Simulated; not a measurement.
**TaN: stress in a strained cell**

TaN is deformed so: zz strain of -2 %. What stress and forces result, by LAPW, PAW and all-electron datasets made for the crystal?

Method: DFT PBE, scalar-relativistic.

## 1. Starting point

It takes space group P-62m (No. 189, hexagonal). Conventional cell: a = 5.196 Å, b = 5.196 Å, c = 2.911 Å, α = 90.00°, β = 90.00°, γ = 120.00°. Ta (site symmetry -6) is surrounded by 6 N at 2.16 Å. Around Ta (site symmetry -62m) lie 3 N at 2.04 Å. N (site symmetry m2m) has 5 Ta at 2.04 to 2.16 Å as nearest neighbours.

Coordinates:

```
Ta N
1.0
     5.19600    0.00000    0.00000
    -2.59800    4.49987    0.00000
     0.00000    0.00000    2.91100
Ta N
3 3
Direct
  0.33333 0.66667 0.50000
  0.66667 0.33333 0.50000
  0.00000 0.00000 0.00000
  0.39285 0.00000 0.00000
  0.60715 0.60715 0.00000
  0.00000 0.39285 0.00000
```

Atoms are numbered in the order of the input: Ta1, Ta2, Ta3, N4, N5, N6.

## 2. The deformed structure

Space group P-62m before, P-62m after.

## 3. Full-potential LAPW

input.yaml reads:

```yaml
crystal:
  lattice:
    - [5.1960008669, 0.0, 0.0]
    - [-2.5980004334, 4.4998687488, 0.0]
    - [0.0, 0.0, 2.85278]
  atoms:
    - { symbol: Ta, position: [0.3333333333, 0.6666666667, 0.5] }
    - { symbol: Ta, position: [0.6666666667, 0.3333333333, 0.5] }
    - { symbol: Ta, position: [0.0, 0.0, 0.0] }
    - { symbol: "N", position: [0.39285, 0.0, 0.0] }
    - { symbol: "N", position: [0.60715, 0.60715, 0.0] }
    - { symbol: "N", position: [0.0, 0.39285, 0.0] }
kpoints:
  mp_grid: { grid: [6, 6, 9] }
  band_path:
    path:
      - [0.0, 0.0, 0.0]
      - [0.5, 0.0, 0.0]
      - [0.3333333333, 0.3333333333, 0.0]
      - [0.0, 0.0, 0.0]
      - [0.0, 0.0, 0.5]
      - [0.5, 0.0, 0.5]
      - [0.3333333333, 0.3333333333, 0.5]
      - [0.0, 0.0, 0.5]
      - [0.5, 0.0, 0.5]
    npoints: 5
scf:
  occupations: { method: fermi_dirac, width: 0.01 }
hamiltonian:
  xc: pbe
  pseudopotentials: { kind: all_electron, lapw: { basis_error: 0.001 } }
output:
  forces: true
  stress: true
  eigenvalues: true
```

Started as:

```bash
$ dft run input.yaml --threads 2 --pin off --max-ram 6144MiB --backend cpu --events-out ev --progress --plain --runs-dir out
```

The program printed, shortened:

```text
LAPW: plane waves up to 10.566 Å⁻¹, error target 1.0e-3 eV per atom; small_component_spin mean_spin; N in spheres of 0.853 Å, 7 of its electrons in bands, Dirac shells []; Ta in spheres of 1.188 Å, 45 of its electrons in bands, Dirac shells []
[...]
Pseudopotentials: kind: all_electron
Pseudopotential: Ta, LAPW, valence charge 45, Koelling and Harmon's equation, gaussian nucleus
Pseudopotential: N, LAPW, valence charge 7, Koelling and Harmon's equation, gaussian nucleus
Functional definition: PBE
[...]
Crystal: 6 atoms, lattice volume = 66.702 Å³
Basis set: ecut = 425.30831488884616 eV, 1299 PW (Γ), exchange–correlation at level 2
Bands: 94, of which v1, the nominal top of the filled ones, is band 78 counted from 1 (77 counted from 0)
Symmetry: 12 space group operations
Space group: P-62m (ITA 189), of the structure as read, at distance tolerance 4.1e-5 Å
k-points: 35 of 324 (time reversal used)
[...]
SCF iter   1: F=—  HF=-1278190.619897 eV  |F-HF|=—  |Δ(HF+E_count)|=         —  Δρ=1.44e-1  dr2=1.63e1  ethr=1.04e-2  ⟨swp⟩=2.0  Hψ=20253  notcnv=0
[...]
the basis was enlarged: its passes take 1.7 MiB over the memory plan, 2 of 2 planned eigensolver slots
[...]
SCF iter  11: F=-1278184.571710 eV  HF=-1278184.571710 eV  |F-HF|=2.33e-9  |Δ(HF+E_count)|=   1.40e-9  Δρ=5.55e-6  dr2=1.65e-8  ethr=1.80e-10  ⟨swp⟩=2.9  Hψ=9896  notcnv=0
[...]
NSCF: frozen V_eff on 41 k-points
SCF converged after 11 iterations
Free energy (F): -1278184.571710 eV
[...]
E sigma→0 (E₀):  -1278184.571464 eV
Entropy (-TS):   -0.000491 eV (-0.082 meV/atom)
Fermi energy:    25.218514 eV
[...]
--- Forces (eV/Å), atoms counted from 1 ---
  atom   1  Ta     0.00000000    -0.00000000     0.00000000
  atom   2  Ta    -0.00000000     0.00000000     0.00000000
  atom   3  Ta     0.00000000     0.00000000     0.00000000
  atom   4  N     -0.01845225     0.00000000     0.00000000
  atom   5  N      0.00922612     0.01598011     0.00000000
  atom   6  N      0.00922612    -0.01598011     0.00000000
[...]
--- Stress (GPa, compression-positive) ---
        9.194448      -0.000000       0.000000
       -0.000000       9.194448       0.000000
        0.000000       0.000000      18.604299
  P = ⅓ Tr σ = 12.3311 GPa (123.311 kbar)
--- Band table (eV; the first three rows and the last of 35) ---
[...]
```

Run time: 2.1 min. Hardware: 2 threads of Intel Xeon Platinum 8375C at 2.90GHz (Ice Lake), shared host; peak memory 0.9 GiB.

This run gives: pressure 12.33 GPa; no gap; largest force 0.018 eV/Å.

## 4. Frozen-core PAW

input.yaml reads:

```yaml
crystal:
  lattice:
    - [5.1960008669, 0.0, 0.0]
    - [-2.5980004334, 4.4998687488, 0.0]
    - [0.0, 0.0, 2.85278]
  atoms:
    - { symbol: Ta, position: [0.3333333333, 0.6666666667, 0.5] }
    - { symbol: Ta, position: [0.6666666667, 0.3333333333, 0.5] }
    - { symbol: Ta, position: [0.0, 0.0, 0.0] }
    - { symbol: "N", position: [0.39285, 0.0, 0.0] }
    - { symbol: "N", position: [0.60715, 0.60715, 0.0] }
    - { symbol: "N", position: [0.0, 0.39285, 0.0] }
kpoints:
  mp_grid: { grid: [6, 6, 9] }
scf:
  occupations: { method: fermi_dirac, width: 0.01 }
hamiltonian:
  xc: pbe
  pseudopotentials: { kind: paw }
output:
  forces: true
  stress: true
  eigenvalues: true
  efg: { contact_densities: true }
  write_density: true
  write_potential: true
  elf: true
  volumetric_format: npy
```

Started as:

```bash
$ dft run input.yaml --threads 2 --pin off --max-ram 6144MiB --backend cpu --events-out ev --progress --plain --runs-dir out
```

The program printed:

```text
Ta: output.efg is read without spin–orbit coupling, which moves field gradients at and beside such atoms by some per cent and up to a factor of two; PAW files take it under magnetization.noncollinear and magnetization.spin_orbit
Engine: dft
Pseudopotentials: kind: paw
Pseudopotential: Ta, paw, valence charge 13, recommended cutoff 420 eV (normal)
Pseudopotential: N, paw, valence charge 5, recommended cutoff 420 eV (normal)
[... 1 set-up line as earlier in the session ...]
  parameter kappa = 0.804
  parameter beta = 0.06672455060314922
  exchange = pbe_x(kappa = kappa, mu = beta*pi^2/3)
  correlation = pbe_c(beta = beta)
Crystal: 6 atoms, lattice volume = 66.702 Å³
Basis set: ecut = 420 eV, 1287 PW (Γ), exchange–correlation on 72×72×40 points (8 copies of the dense FFT grid, shifted against one another)
Bands: 33, of which v1, the nominal top of the filled ones, is band 27 counted from 1 (26 counted from 0)
[... 2 set-up lines as earlier in the session ...]
k-points: 35 of 324 (time reversal used)
Non-local potential: Ta, projectors of the file, l = 0: 3, l = 1: 2, l = 2: 2, l = 3: 1
Non-local potential: N, projectors of the file, l = 0: 2, l = 1: 2, l = 2: 1
PAW form: soft (Blöchl's): semilocal exchange-correlation on the pseudo side does not see the compensation charge
PAW one-centre angular grid: Ta, 590 points (default); XC on 64 Gauss nodes
PAW one-centre angular grid: N, 110 points (default); XC on 64 Gauss nodes
Initial density: superposition of atomic densities (neutral atoms: chi_scale 0, normalization atom), corrected by the library's trained network
Initial wavefunctions: pseudopotential atomic-orbital guess
Functional: x = pbe(κ = 0.804, μ = 0.2195149727645171), c = pbe(β = 0.06672455060314922)
SCF iter   1: F=—  HF=-30955.647543 eV  |F-HF|=—  |Δ(HF+E_count)|=         —  Δρ=8.39e-3  dr2=3.50e-2  ethr=1.77e-3  ⟨swp⟩=6.3  Hψ=4860  notcnv=0
preconditioner: auto → Resta (q_TF=auto, 2.634 Å⁻¹)  ε∞=7.5  [insulator: Δε(μ)=0.030 eV  Ē_g=9.740 eV  σ=0.010 eV  W_gap=0.64  n_scr=26 (ndim 8)  ℏωp=24.9 eV  f_vac=0.000  D(μ)=1.65/eV (n_scr^D=6)  ε∞_Penn≈7.5]
SCF iter   2: F=—  HF=-30955.646222 eV  |F-HF|=—  |Δ(HF+E_count)|=   1.32e-3  Δρ=4.64e-3  dr2=8.88e-3  ethr=6.48e-5  ⟨swp⟩=2.1  Hψ=1682  notcnv=0  defer=50
SCF iter   3: F=—  HF=-30955.646926 eV  |F-HF|=—  |Δ(HF+E_count)|=   7.03e-4  Δρ=1.59e-3  dr2=1.50e-3  ethr=1.64e-5  ⟨swp⟩=2.2  Hψ=1707  notcnv=0  defer=52
SCF iter   4: F=—  HF=-30955.646781 eV  |F-HF|=—  |Δ(HF+E_count)|=   1.45e-4  Δρ=3.33e-4  dr2=5.50e-5  ethr=2.77e-6  ⟨swp⟩=2.0  Hψ=1773  notcnv=0  defer=52
SCF iter   5: F=—  HF=-30955.646834 eV  |F-HF|=—  |Δ(HF+E_count)|=   5.37e-5  Δρ=1.31e-4  dr2=1.41e-5  ethr=1.02e-7  ⟨swp⟩=2.0  Hψ=1618  notcnv=0  defer=52
SCF iter   6: F=—  HF=-30955.646833 eV  |F-HF|=—  |Δ(HF+E_count)|=   1.92e-6  Δρ=2.43e-5  dr2=1.95e-7  ethr=2.62e-8  ⟨swp⟩=2.1  Hψ=1490  notcnv=0  defer=52
SCF iter   7: F=-30955.646833 eV  HF=-30955.646833 eV  |F-HF|=3.86e-9  |Δ(HF+E_count)|=   8.95e-8  Δρ=3.39e-6  dr2=7.93e-9  ethr=1.85e-10  ⟨swp⟩=13.1  Hψ=7615  notcnv=0
SCF 1 converged in 7 iterations: F = -30955.646833 eV  dr2 = 7.93e-9
SCF converged after 7 iterations
Free energy (F): -30955.646833 eV
Harris-Foulkes:  -30955.646833 eV  (|F-HF|=3.86e-9)
Internal energy: -30955.646342 eV  (E = F + TS)
E sigma→0 (E₀):  -30955.646587 eV
Entropy (-TS):   -0.000491 eV (-0.082 meV/atom)
Fermi energy:    20.171777 eV
--- Per-component energies (eV) ---
  E_band       = -195.765607
  E_kinetic    = 1503.881076
  E_local      = -1996.248098  (includes V_loc(G=0)·N_el)
  E_nonlocal   = 181.401807
  E_hartree    = 681.480513
  E_xc         = -840.724901
  E_vxc        = -848.242389  (∫ρ·V_xc dr)
  E_paw        = -25573.996489  (= ΣΔE_a)
  E_vpaw       = -399.519652  (= ΣTr[D̂ρ^β])
  E_aug_tail   = 0.000857  (compensation charges beyond the density's cutoff)
  E_ewald      = -4911.441106
  E_smearing   = -0.000491  (= −TS)
  E_closure    = 0.000000  (closes the sum)
  Σ components = -30955.646833   (vs F -30955.646833, Δ=0.00e0)
--- Forces (eV/Å), atoms counted from 1 ---
  atom   1  Ta     0.00000000    -0.00000000     0.00000000
  atom   2  Ta    -0.00000000     0.00000000     0.00000000
  atom   3  Ta     0.00000000     0.00000000     0.00000000
  atom   4  N     -0.00701481     0.00000000     0.00000000
  atom   5  N      0.00350741     0.00607500     0.00000000
  atom   6  N      0.00350741    -0.00607500     0.00000000
  max |Σ_I F_I| component: 4.20e-16 eV/Å
--- Stress (GPa, compression-positive) ---
        9.198928      -0.000000       0.000000
       -0.000000       9.198928       0.000000
        0.000000       0.000000      18.584075
  P = ⅓ Tr σ = 12.3273 GPa (123.273 kbar)
--- PAW observables at the nuclei: V_zz in 10²¹ V/m², potentials from the cell's mean, atoms counted from 1 ---
  atom   1  Ta V_zz =   -22.008632   η = 0.0000   by run symmetry: allowed
            electrostatic potential = -14500.034807 V   contact ρ = 8154441.505328 e/Å³
  atom   2  Ta V_zz =   -22.008632   η = 0.0000   by run symmetry: allowed
            electrostatic potential = -14500.034807 V   contact ρ = 8154441.505328 e/Å³
  atom   3  Ta V_zz =   +11.242914   η = 0.0000   by run symmetry: allowed
            electrostatic potential = -14500.582431 V   contact ρ = 8154501.817083 e/Å³
  atom   4  N  V_zz =    -1.280362   η = 0.1090   by run symmetry: allowed
            electrostatic potential = -529.201935 V   contact ρ = 1413.963459 e/Å³
  atom   5  N  V_zz =    -1.280362   η = 0.1090   by run symmetry: allowed
            electrostatic potential = -529.201935 V   contact ρ = 1413.963459 e/Å³
  atom   6  N  V_zz =    -1.280362   η = 0.1090   by run symmetry: allowed
            electrostatic potential = -529.201935 V   contact ρ = 1413.963459 e/Å³
--- Band table (eV; the first three rows and the last of 35) ---
  k-point 0: bands = ["-49.1366", "-49.0907", "-48.4798", "-16.0012", "-16.0012", "-15.6377", "-15.6377", "-15.3875", "-15.2780", "-15.1735", "-15.1735", "-14.4539", "1.6683", "4.4060", "4.4060", "10.6327", "13.4597", "13.4597", "13.5575", "14.4649", "14.4649", "14.9890", "14.9890", "15.8763", "16.9217", "18.0787", "19.1848", "19.1848", "20.9930", "20.9930", "21.7704", "22.2741", "22.2741"]
  k-point 1: bands = ["-49.1298", "-49.0841", "-48.4739", "-15.9805", "-15.9805", "-15.6167", "-15.6167", "-15.5150", "-15.3924", "-15.1706", "-15.1706", "-14.5527", "1.9168", "4.3396", "4.3396", "11.0721", "13.2691", "13.2691", "13.7793", "14.2799", "14.2799", "14.9435", "14.9435", "15.2637", "17.3001", "18.7153", "18.7543", "18.7543", "21.5194", "21.5194", "21.9984", "22.3072", "22.3072"]
  k-point 2: bands = ["-49.1125", "-49.0675", "-48.4590", "-15.9276", "-15.9276", "-15.8264", "-15.6734", "-15.5612", "-15.5612", "-15.1653", "-15.1653", "-14.7966", "2.5720", "4.1623", "4.1623", "12.2341", "12.7413", "12.7413", "13.4592", "14.0404", "14.0404", "14.7287", "14.7287", "14.8197", "18.3066", "18.3066", "18.6417", "20.1213", "21.6305", "21.6305", "22.4150", "22.4150", "22.6624"]
  k-point 34: bands = ["-49.0581", "-49.0581", "-48.4308", "-16.2878", "-16.2878", "-15.8931", "-15.6364", "-15.6364", "-15.3920", "-15.2071", "-15.1549", "-15.1549", "3.4750", "4.1744", "4.1744", "11.8834", "11.8834", "12.7794", "12.8435", "12.8435", "13.3854", "13.5571", "15.9498", "15.9498", "17.6636", "17.6636", "18.5312", "22.4925", "22.4925", "22.6936", "23.0395", "23.0395", "23.9869"]
```

Run time: 5.6 s. Hardware: 2 threads of Intel Xeon Platinum 8375C at 2.90GHz (Ice Lake), shared host; peak memory 0.44 GiB.

Read from it: pressure 12.33 GPa; no gap; largest force 0.007 eV/Å; Vzz Ta1 -22.01 (η = 0.00), Ta3 11.24 (η = 0.00), N4 -1.28 (η = 0.11) (10²¹ V/m²).

Density in a lattice plane of the grid's cell (edges 5.20 and 5.20 Å, at 0.000 of the third edge), which holds Ta and N.

Values in e/Å³, 12 rows by 12 columns:
```
4.46 2.16 0.66 1.50 2.94 2.27 0.63 0.18 0.15 0.34 2.10 4.32
1.29 0.35 0.38 0.77 1.02 0.61 0.25 0.23 0.39 0.63 1.35 2.10
0.17 0.15 0.22 0.34 0.39 0.31 0.35 0.82 1.50 1.22 0.63 0.34
0.13 0.18 0.25 0.30 0.32 0.39 1.02 2.92 3.40 1.50 0.39 0.15
0.37 0.63 0.58 0.38 0.31 0.60 2.24 3.61 2.92 0.82 0.23 0.18
1.82 2.24 1.02 0.35 0.25 0.63 1.82 2.24 1.02 0.35 0.25 0.63
3.60 2.97 0.81 0.22 0.18 0.36 0.63 0.60 0.39 0.31 0.61 2.27
3.46 1.54 0.39 0.15 0.13 0.18 0.25 0.31 0.32 0.39 1.02 2.94
1.30 0.66 0.34 0.17 0.15 0.22 0.35 0.38 0.30 0.34 0.77 1.50
1.45 2.12 1.19 0.34 0.39 0.81 1.02 0.58 0.25 0.22 0.38 0.66
4.31 4.46 2.12 0.66 1.54 2.97 2.24 0.63 0.18 0.15 0.35 2.16
3.07 4.31 1.45 1.30 3.46 3.60 1.82 0.37 0.13 0.17 1.29 4.46
```
Columns run along the first of these edges and rows up along the second, over one cell in 12 and 12 even steps from the bottom left corner. Atoms in the plane (fractional): Ta at (0.00, 0.00), N at (0.39, 0.00), N at (0.61, 0.61), N at (1.00, 0.39).

ELF in the same plane.

Ten even steps from '0' (0.00) to '9' (0.82):
```
368547985358963100137863
886348998899731111137877
852258999986311233335788
211246777642124687643444
001123444322468999964211
001111223235799889985210
122333322358985248985211
456765432479951159863112
899986422489854689731246
989997422589989997422589
447996312478999864235897
027985211356766533358983
379963101122333323469963
998631000111122223479988
964211001123444322468999
444432113467776421357875
678873136899997521234334
778974379988998421111357
336864698535997410013686
026755995015986210026972
```
Columns run along the first of these edges and rows up along the second, over one cell in 24 and 20 even steps from the bottom left corner. Atoms in the plane (fractional): Ta at (0.00, 0.00), N at (0.39, 0.00), N at (0.61, 0.61), N at (1.00, 0.39).

Both are smooth fields of the valence electrons: close to the nuclei they are not physical.

The highest ELF values outside the cores: 0.85 in the shell around N, 0.6 Å from N; 0.74 between the atoms, 1.9 Å from Ta.

(Part 1 of 2 ends here.)
